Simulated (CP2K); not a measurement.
Runs of CP2K 2026.2 on HfTeSe. The structure is trigonal, space group P3m1 (No. 156). The conventional cell has a = 3.884 Å, b = 3.884 Å, c = 6.770 Å, α = 90.00°, β = 90.00°, γ = 120.00°. Hf (site symmetry 3m) has 3 Se at 2.67 Å and 3 Te at 2.89 Å as nearest neighbours. Te (site symmetry 3m) is surrounded by 3 Hf at 2.89 Å. Around Se (site symmetry 3m) lie 3 Hf at 2.67 Å. The cell comes from a database or a generator and needn't be the stable form of this composition.

| task | level | potentials or basis | cell | k mesh | smearing | EPS_DEFAULT | k points reduced by the point group | NGRIDS | points a segment of the path (NPOINTS) | bands added on the path | gap on the mesh (eV) | pressure (GPa) | largest force (eV/Å) |
| --- | --- | --- | --- | --- | --- | --- | --- | --- | --- | --- | --- | --- | --- |
| band structure | SCAN | POTENTIAL_UZH Hf GTH-SCAN-q12, Te GTH-SCAN-q6, Se GTH-SCAN-q6; TZVP-MOLOPT-SCAN-GTH basis | as given | 8 × 8 × 4 | fermi-dirac 0.05 eV | 1.0E-10 | yes | 4 | 8 | 2 | 0.19 | -1.2 | (a) |
| band structure | r2SCAN | POTENTIAL_UZH Hf GTH-SCAN-q12, Te GTH-SCAN-q6, Se GTH-SCAN-q6; TZVP-MOLOPT-SCAN-GTH basis | as given | 8 × 8 × 4 | fermi-dirac 0.0259 eV | 1.0E-9 | yes | 5 | 10 | 4 | 0.19 | (b) | 0.14 |
| relaxation of cell and atoms | LDA | GTH_POTENTIALS Hf GTH-PADE-q12, Te GTH-PADE-q6, Se GTH-PADE-q6; TZVP-MOLOPT-PBE-GTH basis | relaxed | 6 × 6 × 3 | fermi-dirac 0.05 eV | 1.0E-10 | - | 4 | - | - | none | -0.1 | 0.17 |
| band structure | TASK | POTENTIAL_UZH Hf GTH-SCAN-q12, Te GTH-SCAN-q6, Se GTH-SCAN-q6; TZVP-MOLOPT-SCAN-GTH basis | as given | 8 × 8 × 4 | fermi-dirac 0.0259 eV | 1.0E-10 | yes | 5 | 10 | 2 | 0.57 | 3.5 | 0.30 |
| band structure | LDA | GTH_POTENTIALS Hf GTH-PADE-q12, Te GTH-PADE-q6, Se GTH-PADE-q6; TZVP-MOLOPT-PBE-GTH basis | as given | 8 × 8 × 4 | fermi-dirac 0.01 eV | 1.0E-9 | yes | 5 | 6 | 2 | 0.02 | -6.3 | 0.28 |
| band structure | LDA | GTH_POTENTIALS Hf GTH-PADE-q12, Te GTH-PADE-q6, Se GTH-PADE-q6; TZVP-MOLOPT-PBE-GTH basis | as given | 8 × 8 × 4 | fermi-dirac 0.05 eV | 1.0E-9 | yes | 4 | 10 | 2 | none | -6.3 | 0.29 |

Alike in all rows: no spin polarisation.

Estimate the missing entries.

(a) 0.15; (b) -0.9.

Caveats: the basis of atomic orbitals isn't converged, which shifts pressures, moduli and gaps; spin-orbit coupling is left out, which moves the levels of the heavy elements (some runs); more than 0.5 GPa of stress was left at the end, so the final cell isn't listed (some runs); the potentials were made for another functional, which shifts forces and pressure (some runs).

A k mesh can miss the band edges, and the runs leave out spin-orbit coupling on Hf, Se, Te.

A gap of «none» marks a metal or a gap under the smearing width.

Not every run made on this cell is shown here.

Wall-clock times with 3 atoms in the input: LDA band structure (2 runs), 19 to 21 s each on 1 to 2 threads; r2SCAN band structure, 52 s on one thread; TASK band structure, 77 s on one thread; LDA cell relaxation, 4.1 min on 2 threads; SCAN band structure, 4.1 min on one thread. They ran on Arm Neoverse V1 or Arm Neoverse V2. Launch command of the longest: `OMP_NUM_THREADS=1 cp2k.psmp -i hftese_bands.inp -o hftese_bands.out`. This isn't a like-for-like benchmark. The hosts were shared, so the times are rough.
